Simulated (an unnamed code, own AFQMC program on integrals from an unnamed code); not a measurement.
**WB (doublet): quantum Monte Carlo beside coupled cluster at distance W1–B2 = 1.708 Å, def2-SVP**

Aim: compute WB (doublet) with auxiliary-field quantum Monte Carlo on the same integrals as coupled cluster, and set the energies side by side.

Method: def2-SVP, frozen cores; program: unnamed code, Gaussian basis, and an in-house AFQMC program on its integrals; all values are calculated.

To be run: PBE (unrestricted); r2SCAN (unrestricted); PBE0 (unrestricted); B3LYP (unrestricted); wB97M-V (unrestricted); B2PLYP (unrestricted); CCSD(T) on UHF; CCSDT(Q) on UHF; Phaseless AFQMC, single-determinant trial on UHF; Free-projection AFQMC, CISD trial on UHF; CCSD(T) on ROHF; CCSDT(Q) on ROHF.

15 further runs of the same task are left out: 1 for a known fault of the program, 14 that didn't finish. Runs told in other sessions of the task aren't counted.

**1. What is computed**

The geometry derives from a PBE0/def2-TZVP stationary point (not a proven minimum). One bond is set to the value named and the two fragments are kept rigid. No spin-orbit coupling is included. Elements past krypton take def2 core potentials.

2 atoms, charge 0, spin multiplicity 2.

Atoms are counted from 1 here; the program's logs count them from 0.

Bond lengths: W1–B2 1.708 Å.

**2. PBE (unrestricted)**

The input, in.yaml:

```yaml
crystal:
  periodic: [false, false, false]
  atoms:
    - {symbol: W, position_ang: [0.000000, 0.000000, 0.000000]}
    - {symbol: B, position_ang: [0.000000, 0.000000, 1.708000]}
basis:
  gaussian: {orbitals: def2-SVP}
magnetization: {spin_polarized: true, initial_magnetization: 1}
hamiltonian: {xc: {name: PBE}}
output: {orbitals: {seedname: orbitals}}
```

The run is started by

```sh
dft run in.yaml --threads 1 --pin off --events-out ev --progress --plain --max-ram 1382MiB
```

What it wrote:

```text
Functional definition: PBE
  name "PBE"
  cite "Perdew, Burke & Ernzerhof, Phys. Rev. Lett. 77, 3865 (1996) doi:10.1103/PhysRevLett.77.3865"
  parent pbe
  parameter kappa = 0.804
  parameter beta = 0.06672455060314922
  exchange = pbe_x(kappa = kappa, mu = beta*pi^2/3)
  correlation = pbe_c(beta = beta)
461 factors; their error is unknown
mean field evaluation 1: about -2482.6643 eV, gradient 4.3e1 eV
mean field evaluation 2: about -2407.3319 eV, gradient 9.5e1 eV
mean field evaluation 4: about -2481.5814 eV, gradient 4.2e1 eV
mean field evaluation 8: about -2493.4501 eV, gradient 3.3e0 eV
mean field evaluation 16: about -2493.5238 eV, gradient 2.9e-2 eV
mean field evaluation 32: about -2439.2975 eV, gradient 9.5e1 eV
mean field evaluation 64: about -2493.5238 eV, gradient 4.5e-5 eV
mean field evaluation 96: about -2462.9930 eV, gradient 6.8e1 eV
mean field evaluation 128: about -2493.3579 eV, gradient 4.2e0 eV
mean field evaluation 160: about -2493.5238 eV, gradient 4.6e-4 eV
mean field evaluation 192: about -2493.4618 eV, gradient 7.1e-1 eV
mean field evaluation 224: about -2488.3477 eV, gradient 1.8e1 eV
mean field evaluation 256: about -2489.5403 eV, gradient 4.7e0 eV
mean field evaluation 288: about -2492.9223 eV, gradient 7.7e-1 eV
mean field evaluation 320: about -2493.5238 eV, gradient 1.2e-5 eV
mean field -2493.52381281 eV, -91.6353099497 hartree, gradient 1.2e-5 eV, S^2 1.683207; 18 other end points of the search recorded, 0 dependent functions left out
reference -2493.52384497 eV, -91.6353111316 hartree; 10, 9 occupied and 36, 37 virtual orbitals, 461 factors
Total energy: -2493.52384497 eV, -91.6353111316 hartree
```

It took 31 s on 1 thread of Intel Xeon Platinum 8259CL at 2.50GHz (Skylake/Cascade Lake), shared host.

From the report: ⟨S²⟩ of the determinant 1.683 (pure doublet: 0.75). The determinant of PBE (⟨S²⟩ 1.68) is far from a pure spin state, so its energy mixes those of several spin states; that is harmless only where they are near-degenerate.

**3. r2SCAN (unrestricted)**

Edit in.yaml of step 2 so:

```diff
@@ -8,3 +8,2 @@
 magnetization: {spin_polarized: true, initial_magnetization: 1}
-hamiltonian: {xc: {name: PBE}}
-output: {orbitals: {seedname: orbitals}}
+hamiltonian: {xc: {name: r2SCAN}}
```

Launched as before.

What it wrote, cut to the lines that bear on the results:

```text
Functional definition: r2SCAN
  name "r2SCAN"
  cite "Furness, Kaplan, Ning, Perdew & Sun, J. Phys. Chem. Lett. 11, 8208 (2020) doi:10.1021/acs.jpclett.0c02405"
  cite "Furness, Kaplan, Ning, Perdew & Sun, J. Phys. Chem. Lett. 11, 9248 (2020) doi:10.1021/acs.jpclett.0c03077"
  parent r2scan
[...]
461 factors; their error is unknown
[...]
mean field -2494.02064955 eV, -91.6535683630 hartree, gradient 6.1e-6 eV, S^2 1.765708; 15 other end points of the search recorded, 0 dependent functions left out
reference -2494.02066694 eV, -91.6535690021 hartree; 10, 9 occupied and 36, 37 virtual orbitals, 461 factors
Total energy: -2494.02066694 eV, -91.6535690021 hartree
```

Wall time 54 s (1 thread of Intel Xeon Platinum 8259CL at 2.50GHz (Skylake/Cascade Lake), shared host).

From the report: ⟨S²⟩ of the determinant 1.766 (pure doublet: 0.75). The determinant of r2SCAN (⟨S²⟩ 1.77) is far from a pure spin state, so its energy mixes those of several spin states; that is harmless only where they are near-degenerate.

**4. PBE0 (unrestricted)**

Edit in.yaml of step 3 so:

```diff
@@ -8,2 +8,3 @@
 magnetization: {spin_polarized: true, initial_magnetization: 1}
-hamiltonian: {xc: {name: r2SCAN}}
+hamiltonian: {xc: {name: PBE0}}
+output: {orbitals: {seedname: orbitals}}
```

Launched as before.

What it wrote, cut to the lines that bear on the results:

```text
Functional definition: PBE0
  name "PBE0"
  cite "Adamo & Barone, J. Chem. Phys. 110, 6158 (1999) doi:10.1063/1.478522"
  cite "Perdew, Burke & Ernzerhof, Phys. Rev. Lett. 77, 3865 (1996) doi:10.1103/PhysRevLett.77.3865"
  parent pbe
[...]
463 factors; integrals over basis functions are off by at most 5.9e-4 eV
[...]
mean field -2492.15777544 eV, -91.5851090022 hartree, gradient 1.3e-5 eV, S^2 1.718318; 15 other end points of the search recorded, 0 dependent functions left out
reference -2492.15779945 eV, -91.5851098846 hartree; 10, 9 occupied and 36, 37 virtual orbitals, 463 factors
Total energy: -2492.15779945 eV, -91.5851098846 hartree
```

It took 27 s on 1 thread of Intel Xeon Platinum 8259CL at 2.50GHz (Skylake/Cascade Lake), shared host.

From the report: ⟨S²⟩ of the determinant 1.718 (pure doublet: 0.75). The determinant of PBE0 (⟨S²⟩ 1.72) is far from a pure spin state, so its energy mixes those of several spin states; that is harmless only where they are near-degenerate.

**5. B3LYP (unrestricted)**

Edit in.yaml of step 4 so:

```diff
@@ -8,3 +8,2 @@
 magnetization: {spin_polarized: true, initial_magnetization: 1}
-hamiltonian: {xc: {name: PBE0}}
-output: {orbitals: {seedname: orbitals}}
+hamiltonian: {xc: {name: B3LYP}}
```

Launched as before.

What it wrote, cut to the lines that bear on the results:

```text
Functional definition: B3LYP
  name "B3LYP"
  cite "Stephens, Devlin, Chabalowski & Frisch, J. Phys. Chem. 98, 11623 (1994) doi:10.1021/j100096a001"
  cite "Becke, Phys. Rev. A 38, 3098 (1988) doi:10.1103/PhysRevA.38.3098"
  cite "Lee, Yang & Parr, Phys. Rev. B 37, 785 (1988) doi:10.1103/PhysRevB.37.785"
  cite "Vosko, Wilk & Nusair, Can. J. Phys. 58, 1200 (1980) doi:10.1139/p80-159"
[...]
463 factors; integrals over basis functions are off by at most 5.9e-4 eV
[...]
mean field -2494.15716910 eV, -91.6585853640 hartree, gradient 9.0e-6 eV, S^2 1.681938; 14 other end points of the search recorded, 0 dependent functions left out
reference -2494.15734340 eV, -91.6585917694 hartree; 10, 9 occupied and 36, 37 virtual orbitals, 463 factors
Total energy: -2494.15734340 eV, -91.6585917694 hartree
```

Wall time 26 s (1 thread of Intel Xeon Platinum 8259CL at 2.50GHz (Skylake/Cascade Lake), shared host).

From the report: ⟨S²⟩ of the determinant 1.682 (pure doublet: 0.75). The determinant of B3LYP (⟨S²⟩ 1.68) is far from a pure spin state, so its energy mixes those of several spin states; that is harmless only where they are near-degenerate.

**6. wB97M-V (unrestricted)**

Edit in.yaml of step 5 so:

```diff
@@ -8,2 +8,3 @@
 magnetization: {spin_polarized: true, initial_magnetization: 1}
-hamiltonian: {xc: {name: B3LYP}}
+hamiltonian: {xc: {name: wB97M-V}}
+output: {orbitals: {seedname: orbitals}}
```

Launched as before.

What it wrote, cut to the lines that bear on the results:

```text
Functional definition: wB97M-V
  name "wB97M-V"
  cite "Mardirossian & Head-Gordon, J. Chem. Phys. 144, 214110 (2016) doi:10.1063/1.4952647"
  cite "Becke, J. Chem. Phys. 107, 8554 (1997) doi:10.1063/1.475007"
  cite "Vydrov & Van Voorhis, J. Chem. Phys. 133, 244103 (2010) doi:10.1063/1.3521275"
  # Of w^i u^j: cxij and so on, Table III.
[...]
  gx(w, u) = 1 - cx + cx01*u + cx10*w
  gss(w, u) = css00 + css04*u^4 + css10*w + css20*w^2 + css43*w^4*u^3
  gos(w, u) = cos00 + cos10*w + (cos20 + cos21*u)*w^2 + (cos60 + cos61*u)*w^6
[...]
      + integral(e_c_pw_mod_opposite_spin*gos(b97_w_opposite, b97_u_opposite)) + vv10(b, c)
476 factors; their error is unknown
121 factors; integrals over basis functions are off by at most 7.9e-4 eV
[...]
mean field -2490.28972702 eV, -91.5164594889 hartree, gradient 1.7e-5 eV, S^2 1.446423; 13 other end points of the search recorded, 0 dependent functions left out
reference -2490.28976072 eV, -91.5164607275 hartree; 10, 9 occupied and 36, 37 virtual orbitals, 476 factors
Total energy: -2490.28976072 eV, -91.5164607275 hartree
```

It took 91 s on 1 thread of Intel Xeon Platinum 8259CL at 2.50GHz (Skylake/Cascade Lake), shared host; peak memory 0.25 GiB.

From the report: ⟨S²⟩ of the determinant 1.446 (pure doublet: 0.75). The determinant of wB97M-V (⟨S²⟩ 1.45) is far from a pure spin state, so its energy mixes those of several spin states; that is harmless only where they are near-degenerate.

**7. B2PLYP (unrestricted)**

Edit in.yaml of step 6 so:

```diff
@@ -8,3 +8,3 @@
 magnetization: {spin_polarized: true, initial_magnetization: 1}
-hamiltonian: {xc: {name: wB97M-V}}
-output: {orbitals: {seedname: orbitals}}
+hamiltonian: {xc: {name: B2PLYP}}
+correlation: {electrons: outside_noble_gas}
```

Launched as before.

What it wrote, cut to the lines that bear on the results:

```text
Functional definition: B2PLYP
  name "B2PLYP"
  cite "Grimme, J. Chem. Phys. 124, 034108 (2006) doi:10.1063/1.2148954"
  cite "Becke, Phys. Rev. A 38, 3098 (1988) doi:10.1103/PhysRevA.38.3098"
  cite "Lee, Yang & Parr, Phys. Rev. B 37, 785 (1988) doi:10.1103/PhysRevB.37.785"
[...]
463 factors; integrals over basis functions are off by at most 5.9e-4 eV
[...]
mean field -2484.94480275 eV, -91.3200371451 hartree, gradient 2.8e-6 eV, S^2 1.762694; 19 other end points of the search recorded, 0 dependent functions left out
5 core orbitals not correlated: weight in the atoms' cores, before any rotation towards them, 0.996 or more for the frozen orbitals, at most 0.002 for the correlated occupied ones
reference -2484.94491248 eV, -91.3200411773 hartree; 5, 4 occupied and 36, 37 virtual orbitals, 463 factors
second order -7.92821233 eV of doubles, -0.00000000 eV of singles
Total energy: -2487.08552981 eV, -91.3987074132 hartree
```

Wall time 38 s (1 thread of Intel Xeon Platinum 8259CL at 2.50GHz (Skylake/Cascade Lake), shared host).

From the report: ⟨S²⟩ of the determinant 1.763 (pure doublet: 0.75). The determinant of B2PLYP (⟨S²⟩ 1.76) is far from a pure spin state, so its energy mixes those of several spin states; that is harmless only where they are near-degenerate.

**8. CCSD(T) on UHF**

Edit in.yaml of step 7 so:

```diff
@@ -8,3 +8,2 @@
 magnetization: {spin_polarized: true, initial_magnetization: 1}
-hamiltonian: {xc: {name: B2PLYP}}
-correlation: {electrons: outside_noble_gas}
+correlation: {method: ccsd_t, electrons: outside_noble_gas, hamiltonian_folder: ham}
```

The command is unchanged.

What it wrote, cut to the lines that bear on the results:

```text
Functional definition: HF
  name "HF"
  cite "Fock, Z. Phys. 61, 126 (1930) doi:10.1007/BF01340294"
  parent pbe
[...]
463 factors; integrals over basis functions are off by at most 5.9e-4 eV
[...]
mean field -2470.64614058 eV, -90.7945710021 hartree, gradient 8.8e-6 eV, S^2 2.275917; 44 other end points of the search recorded, 0 dependent functions left out
determinant -2470.64614058 eV, -90.7945710021 hartree, with singles and doubles -2476.34969478 eV, -91.0041727530 hartree
determinant -2470.27418458 eV, -90.7809018712 hartree, with singles and doubles -2475.44556495 eV, -90.9709465946 hartree
determinant -2470.20434675 eV, -90.7783353783 hartree, with singles and doubles -2476.24267873 eV, -91.0002399858 hartree
determinant -2470.08048335 eV, -90.7737834824 hartree, with singles and doubles -2475.46314203 eV, -90.9715925403 hartree
[...]
determinant -2467.63158881 eV, -90.6837882678 hartree, with singles and doubles -2472.82621399 eV, -90.8746872223 hartree
determinant -2470.64614058 eV, -90.7945710021 hartree, with singles and doubles -2476.36054520 eV, -91.0045714987 hartree
determinant -2470.20434675 eV, -90.7783353783 hartree, with singles and doubles -2476.25951653 eV, -91.0008587636 hartree
determinant -2469.50828211 eV, -90.7527554746 hartree, with singles and doubles -2475.97284571 eV, -90.9903238051 hartree
5 core orbitals not correlated: weight in the atoms' cores, before any rotation towards them, 0.994 or more for the frozen orbitals, at most 0.003 for the correlated occupied ones
reference -2470.64614058 eV, -90.7945710021 hartree; 5, 4 occupied and 36, 37 virtual orbitals, 463 factors
second order -5.10959612 eV of doubles, -0.00000000 eV of singles
cycle   1  -5.71440729 eV  change   -2.7e-6 eV  update   4.7e-6
perturbative correction -0.32313203 eV, -0.0118748833 hartree
Total energy: -2476.68367990 eV, -91.0164464798 hartree
```

It took 41 s on 1 thread of Intel Xeon Platinum 8259CL at 2.50GHz (Skylake/Cascade Lake), shared host.

From the report: ⟨S²⟩ of the determinant 2.276 (pure doublet: 0.75); correlation -6.0375 eV; T1 0.088; largest double amplitude 0.07. The determinant of CCSD(T) (⟨S²⟩ 2.28) is far from a pure spin state, so its energy mixes those of several spin states; high orders of coupled cluster remove much of that, low ones don't.

This run also writes the integrals to the folder ham.

(Continued in part 2 of 2.)
